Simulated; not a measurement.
# GaP: an axial (c/a) deformation path, part 2 of 2

This session takes GaP and sets out to follow an axial (c/a) deformation at fixed volume.

DFT LDA, scalar-relativistic, plane waves, PAW. Earlier steps stand in the parts before.

**8. At ρ = 1.100**

Input file input.yaml:

```yaml
crystal:
  lattice:
    - [3.7215856695, 0.0, 0.0]
    - [-1.8607928348, 3.2229877322, 0.0]
    - [0.0, 0.0, 6.7483872824]
  atoms:
    - { symbol: Ga, position: [0.6666666667, 0.3333333333, 0.50005449] }
    - { symbol: Ga, position: [0.3333333333, 0.6666666667, 5.449e-05] }
    - { symbol: P, position: [0.6666666667, 0.3333333333, 0.87394551] }
    - { symbol: P, position: [0.3333333333, 0.6666666667, 0.37394551] }
basis:
  ecutwfc: 420
kpoints:
  mp_grid: { grid: [12, 12, 6] }
hamiltonian:
  xc: lda
scf:
  occupations: { method: gaussian, width: 0.05 }
output:
  forces: true
  stress: true
  eigenvalues: true
```

Started as:

```bash
$ dft run input.yaml --threads 1 --pin off --max-ram 2560MiB --backend cpu --events-out ev --progress --plain --runs-dir out
```

Standard output, cut to the lines that bear on the results:

```text
Warning: RAYON_NUM_THREADS=1 ignored (pool sized by the plan → 1); use --threads N
[...]
Pseudopotentials: kind: paw
Pseudopotential: Ga, paw, valence charge 13, recommended cutoff 420 eV (normal), Ga.paw
Pseudopotential: P, paw, valence charge 5, recommended cutoff 420 eV (normal), P.paw
Functional definition: SPW92
[...]
Crystal: 4 atoms, lattice volume = 80.944 Å³
Basis set: ecut = 420 eV, 1583 PW (Γ)
Bands: 22, of which v1, the nominal top of the filled ones, is band 18 counted from 1 (17 counted from 0)
Symmetry: 12 space group operations
Space group: P63mc (ITA 186), of the structure as read, at distance tolerance 4.3e-5 Å
k-points: 76 of 864 (time reversal used)
[...]
SCF iter   1: F=—  HF=-8867.232456 eV  |F-HF|=—  |Δ(HF+E_count)|=         —  Δρ=6.21e-3  dr2=3.01e-2  ethr=1.77e-3  ⟨swp⟩=6.2  Hψ=8421  notcnv=0
[...]
SCF iter   7: F=-8867.220465 eV  HF=-8867.220465 eV  |F-HF|=1.75e-9  |Δ(HF+E_count)|=   5.73e-8  Δρ=2.37e-6  dr2=5.18e-9  ethr=2.78e-10  ⟨swp⟩=6.4  Hψ=7687  notcnv=0
[...]
SCF converged after 7 iterations
Free energy (F): -8867.220465 eV
[...]
E sigma→0 (E₀):  -8867.220465 eV
Fermi energy:    7.496382 eV
[...]
--- Forces (eV/Å), atoms counted from 1 ---
  atom   1  Ga    -0.00000000     0.00000000     0.44198803
  atom   2  Ga     0.00000000    -0.00000000     0.44198803
  atom   3  P     -0.00000000     0.00000000    -0.44198144
  atom   4  P      0.00000000    -0.00000000    -0.44198144
[...]
--- Stress (GPa, compression-positive) ---
        3.482166      -0.000000       0.000000
       -0.000000       3.482166      -0.000000
        0.000000      -0.000000     -11.878728
  P = ⅓ Tr σ = -1.6381 GPa (-16.381 kbar)
--- Band table (eV; the first three rows and the last of 76) ---
  k-point 0: bands = ["-7.9176", "-7.8683", "-7.8683", "-7.8616", "-7.8580", "-7.8580", "-7.7710", "-7.7710", "-7.7590", "-7.7590", "-5.7111", "-4.1586", "0.2278", "6.1577", "6.1577", "6.4154", "7.0585", "7.0585", "7.9323", "9.0793", "10.6272", "10.9740"]
[...]
```

Run time: 23 s. Hardware: 1 thread of Intel Xeon at 2.50GHz (Skylake/Cascade Lake), shared host; peak memory 0.39 GiB.

**9. At ρ = 0.960**

Changes to input.yaml since step 8:

```diff
@@ -2,5 +2,5 @@
   lattice:
-    - [3.7215856695, 0.0, 0.0]
-    - [-1.8607928348, 3.2229877322, 0.0]
-    - [0.0, 0.0, 6.7483872824]
+    - [3.8943517111, 0.0, 0.0]
+    - [-1.9471758555, 3.3726075131, 0.0]
+    - [0.0, 0.0, 6.1629081741]
   atoms:
```

Started as:

```bash
$ dft run input.yaml --threads 1 --pin off --max-ram 2560MiB --backend cpu --events-out ev --progress --plain --runs-dir out
```

Standard output, cut to the lines that bear on the results:

```text
[...]
SCF converged after 7 iterations
Free energy (F): -8867.422941 eV
[...]
E sigma→0 (E₀):  -8867.422941 eV
Fermi energy:    7.336440 eV
[...]
--- Forces (eV/Å), atoms counted from 1 ---
  atom   1  Ga    -0.00000000     0.00000000    -0.37397567
  atom   2  Ga     0.00000000    -0.00000000    -0.37397567
  atom   3  P     -0.00000000     0.00000000     0.37397628
  atom   4  P      0.00000000    -0.00000000     0.37397628
[...]
--- Stress (GPa, compression-positive) ---
       -5.175388       0.000000       0.000000
        0.000000      -5.175388       0.000000
        0.000000       0.000000       2.892491
  P = ⅓ Tr σ = -2.4861 GPa (-24.861 kbar)
--- Band table (eV; the first three rows and the last of 76) ---
  k-point 0: bands = ["-7.9439", "-7.8584", "-7.8376", "-7.8376", "-7.8211", "-7.8211", "-7.7611", "-7.7611", "-7.7372", "-7.7372", "-5.6942", "-3.3855", "0.0558", "5.4884", "5.4884", "6.8119", "6.9191", "6.9191", "7.7517", "8.6250", "10.2909", "10.2909"]
[...]
```

It took 22 s on 1 thread of Intel Xeon at 2.50GHz (Skylake/Cascade Lake), shared host; peak memory 0.39 GiB.

**10. ρ = 1.050**

Changes to input.yaml since step 9:

```diff
@@ -2,5 +2,5 @@
   lattice:
-    - [3.8943517111, 0.0, 0.0]
-    - [-1.9471758555, 3.3726075131, 0.0]
-    - [0.0, 0.0, 6.1629081741]
+    - [3.7797448396, 0.0, 0.0]
+    - [-1.8898724198, 3.2733550509, 0.0]
+    - [0.0, 0.0, 6.5423093284]
   atoms:
```

Started as:

```bash
$ dft run input.yaml --threads 1 --pin off --max-ram 2560MiB --backend cpu --events-out ev --progress --plain --runs-dir out
```

Standard output, cut to the lines that bear on the results:

```text
[...]
SCF converged after 7 iterations
Free energy (F): -8867.407703 eV
[...]
E sigma→0 (E₀):  -8867.407703 eV
Fermi energy:    7.578545 eV
[...]
--- Forces (eV/Å), atoms counted from 1 ---
  atom   1  Ga     0.00000000     0.00000000     0.28397892
  atom   2  Ga    -0.00000000    -0.00000000     0.28397892
  atom   3  P     -0.00000000     0.00000000    -0.28397744
  atom   4  P      0.00000000    -0.00000000    -0.28397744
[...]
--- Stress (GPa, compression-positive) ---
        0.315240      -0.000000       0.000000
        0.000000       0.315240       0.000000
        0.000000       0.000000      -8.061690
  P = ⅓ Tr σ = -2.4771 GPa (-24.771 kbar)
--- Band table (eV; the first three rows and the last of 76) ---
  k-point 0: bands = ["-7.9123", "-7.8508", "-7.8508", "-7.8459", "-7.8388", "-7.8388", "-7.7594", "-7.7594", "-7.7436", "-7.7436", "-5.6946", "-3.9002", "0.1721", "5.9256", "5.9256", "6.6196", "6.9905", "6.9905", "8.3158", "8.6148", "10.6143", "10.7296"]
[...]
```

Run time: 23 s. Hardware: 1 thread of Intel Xeon at 2.50GHz (Skylake/Cascade Lake), shared host; peak memory 0.39 GiB.

**11. At ρ = 0.800**

Changes to input.yaml since step 10:

```diff
@@ -2,5 +2,5 @@
   lattice:
-    - [3.7797448396, 0.0, 0.0]
-    - [-1.8898724198, 3.2733550509, 0.0]
-    - [0.0, 0.0, 6.5423093284]
+    - [4.1383662172, 0.0, 0.0]
+    - [-2.0691831086, 3.5839302742, 0.0]
+    - [0.0, 0.0, 5.4575559853]
   atoms:
```

Started as:

```bash
$ dft run input.yaml --threads 1 --pin off --max-ram 2560MiB --backend cpu --events-out ev --progress --plain --runs-dir out
```

Standard output, cut to the lines that bear on the results:

```text
[...]
SCF converged after 7 iterations
Free energy (F): -8865.573891 eV
[...]
E sigma→0 (E₀):  -8865.573739 eV
Entropy (-TS):   -0.000303 eV (-0.076 meV/atom)
Fermi energy:    6.848574 eV
[...]
--- Forces (eV/Å), atoms counted from 1 ---
  atom   1  Ga    -0.00000000    -0.00000000    -3.92449124
  atom   2  Ga    -0.00000000     0.00000000    -3.92449124
  atom   3  P      0.00000000    -0.00000000     3.92450086
  atom   4  P     -0.00000000     0.00000000     3.92450086
[...]
--- Stress (GPa, compression-positive) ---
      -12.501695       0.000000       0.000000
       -0.000000     -12.501695       0.000000
        0.000000      -0.000000      42.376484
  P = ⅓ Tr σ = 5.7910 GPa (57.910 kbar)
--- Band table (eV; the first three rows and the last of 76) ---
  k-point 0: bands = ["-8.2898", "-8.1976", "-7.9915", "-7.9915", "-7.9300", "-7.9300", "-7.9155", "-7.9155", "-7.9076", "-7.9076", "-5.7817", "-2.4084", "-0.0479", "4.6084", "4.6084", "6.1508", "6.5554", "6.9187", "6.9187", "8.2849", "9.6112", "9.6112"]
[...]
```

Wall time 17 s (1 thread of Intel Xeon at 2.50GHz (Skylake/Cascade Lake), shared host); peak memory 0.39 GiB.

**12. Point ρ = 1.300**

Changes to input.yaml since step 11:

```diff
@@ -2,5 +2,5 @@
   lattice:
-    - [4.1383662172, 0.0, 0.0]
-    - [-2.0691831086, 3.5839302742, 0.0]
-    - [0.0, 0.0, 5.4575559853]
+    - [3.5200146018, 0.0, 0.0]
+    - [-1.7600073009, 3.0484220668, 0.0]
+    - [0.0, 0.0, 7.5433995189]
   atoms:
```

Started as:

```bash
$ dft run input.yaml --threads 1 --pin off --max-ram 2560MiB --backend cpu --events-out ev --progress --plain --runs-dir out
```

Standard output, cut to the lines that bear on the results:

```text
Warning: RAYON_NUM_THREADS=1 ignored (pool sized by the plan → 1); use --threads N
[...]
Pseudopotentials: kind: paw
Pseudopotential: Ga, paw, valence charge 13, recommended cutoff 420 eV (normal), Ga.paw
Pseudopotential: P, paw, valence charge 5, recommended cutoff 420 eV (normal), P.paw
Functional definition: SPW92
[...]
Crystal: 4 atoms, lattice volume = 80.944 Å³
Basis set: ecut = 420 eV, 1555 PW (Γ)
Bands: 22, of which v1, the nominal top of the filled ones, is band 18 counted from 1 (17 counted from 0)
Symmetry: 12 space group operations
Space group: P63mc (ITA 186), of the structure as read, at distance tolerance 4.3e-5 Å
k-points: 76 of 864 (time reversal used)
[...]
SCF iter   1: F=—  HF=-8865.830734 eV  |F-HF|=—  |Δ(HF+E_count)|=         —  Δρ=5.39e-3  dr2=2.40e-2  ethr=1.77e-3  ⟨swp⟩=6.2  Hψ=8277  notcnv=0
[...]
SCF iter   7: F=-8865.822083 eV  HF=-8865.822083 eV  |F-HF|=3.85e-9  |Δ(HF+E_count)|=   3.92e-8  Δρ=3.59e-6  dr2=1.52e-8  ethr=2.78e-10  ⟨swp⟩=7.1  Hψ=8106  notcnv=0
[...]
SCF converged after 7 iterations
Free energy (F): -8865.822083 eV
[...]
E sigma→0 (E₀):  -8865.821712 eV
Entropy (-TS):   -0.000742 eV (-0.186 meV/atom)
Fermi energy:    7.215934 eV
[...]
--- Forces (eV/Å), atoms counted from 1 ---
  atom   1  Ga    -0.00000000     0.00000000     0.52345483
  atom   2  Ga    -0.00000000    -0.00000000     0.52345483
  atom   3  P      0.00000000     0.00000000    -0.52346991
  atom   4  P      0.00000000    -0.00000000    -0.52346991
[...]
--- Stress (GPa, compression-positive) ---
       15.069389      -0.000000       0.000000
       -0.000000      15.069389      -0.000000
        0.000000       0.000000     -16.288700
  P = ⅓ Tr σ = 4.6167 GPa (46.167 kbar)
--- Band table (eV; the first three rows and the last of 76) ---
  k-point 0: bands = ["-7.9833", "-7.9574", "-7.9486", "-7.9486", "-7.9435", "-7.9435", "-7.8318", "-7.8318", "-7.8282", "-7.8282", "-5.8872", "-5.0319", "0.3655", "5.0920", "6.5765", "7.0244", "7.0244", "7.4788", "7.4788", "10.7956", "11.5433", "11.9177"]
[...]
```

Wall time 18 s (1 thread of Intel Xeon at 2.50GHz (Skylake/Cascade Lake), shared host); peak memory 0.39 GiB.

**13. Results of the scan**

The scan, with free energies counted from the undisturbed cell:

```
    ρ  ΔE (meV/atom)  pressure (GPa)  gap on the mesh (eV)  space group
0.800          476.0             5.8                  0.00       P6_3mc
0.850          240.4             1.6                  0.00       P6_3mc
0.920           59.1            -1.6                  0.45       P6_3mc
0.960           13.7            -2.5                  0.83       P6_3mc
1.000            0.0            -2.8                  1.20       P6_3mc
1.050           17.5            -2.5                  1.18       P6_3mc
1.100           64.3            -1.6                  0.87       P6_3mc
1.200          217.6             1.2                  0.00       P6_3mc
1.300          413.9             4.6                  0.00       P6_3mc
```

Where the gap reads zero, the mesh chosen for the insulator is on the coarse side.

**14. What came out**

The summary covers parts 1 to 2.

| quantity | value |
| --- | --- |
| highest point | 476.0 meV/atom at ρ = 0.800 |
| step 7, run with occupations.method tetrahedron, n_extra_bands 4, width left out (against step 6) | 0.0 meV/atom |

**Reading.** No sampled point lies below the undisturbed cell. No further minimum shows among the sampled points. The gap on the mesh, 1.20 eV at the start, reads zero at ρ = 0.800.
